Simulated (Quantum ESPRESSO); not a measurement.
Crystal: SrMg.

```
Sr Mg
1.0
     0.00000    3.49951    3.49951
     3.49951    0.00000    3.49951
     3.49951    3.49951    0.00000
Sr Mg
1 1
Direct
  0.50000 0.50000 0.50000
  0.00000 0.00000 0.00000
```

The cell comes from a database or a generator and needn't be the stable form of this composition.

| Item | Value |
| --- | --- |
| Program | Quantum ESPRESSO 7.5 |
| Task | single point |
| Functional | PBE |
| Potentials or basis | SSSP 1.3 efficiency PBE |
| Cutoff | 748 eV |
| Density cutoff | 5987 eV |
| k mesh | 7 × 7 × 7 |
| Occupations | fermi-dirac, width 0.05 eV |
| Spin | no spin polarisation |

On this cell: pressure 0.1 GPa; largest force zero by symmetry; band gap on the k mesh none (metal or under the smearing width).

The same run follows on a disturbed copy (atoms moved at random, drawn with an rms of 0.05 Å):

```xyz
2
Lattice="0.0000 3.4995 3.4995 3.4995 0.0000 3.4995 3.4995 3.4995 0.0000" Properties=species:S:1:pos:R:3 pbc="T T T"
Sr    3.5006    3.5191    3.5114
Mg    0.0075   -0.0520   -0.0057
```

**Question.** What does the disturbed cell give?

**Answer.** The energy (extrapolated to zero smearing) moves by +2.6 meV/atom; pressure 0.2 GPa; largest force 0.140 eV/Å; band gap on the k mesh none (metal or under the smearing width).

Forces on the atoms (eV/Å):
```
Sr   0.012 -0.136 -0.033
Mg  -0.012  0.136  0.033
```

Stress tensor (GPa, compression positive):
```
 0.12  0.00  0.00
 0.00  0.21 -0.01
 0.00 -0.01  0.13
```

Of two timed runs behind this (PBE single point; inputs of 2 atoms), the shorter took 25 s of wall time and the longer 1.9 min, on one thread of Arm Neoverse V2. Launch command of the longer: `OMP_NUM_THREADS=1 pw.x -in pw.in > pw.out`. The hosts were shared with other jobs, which can slow a run.
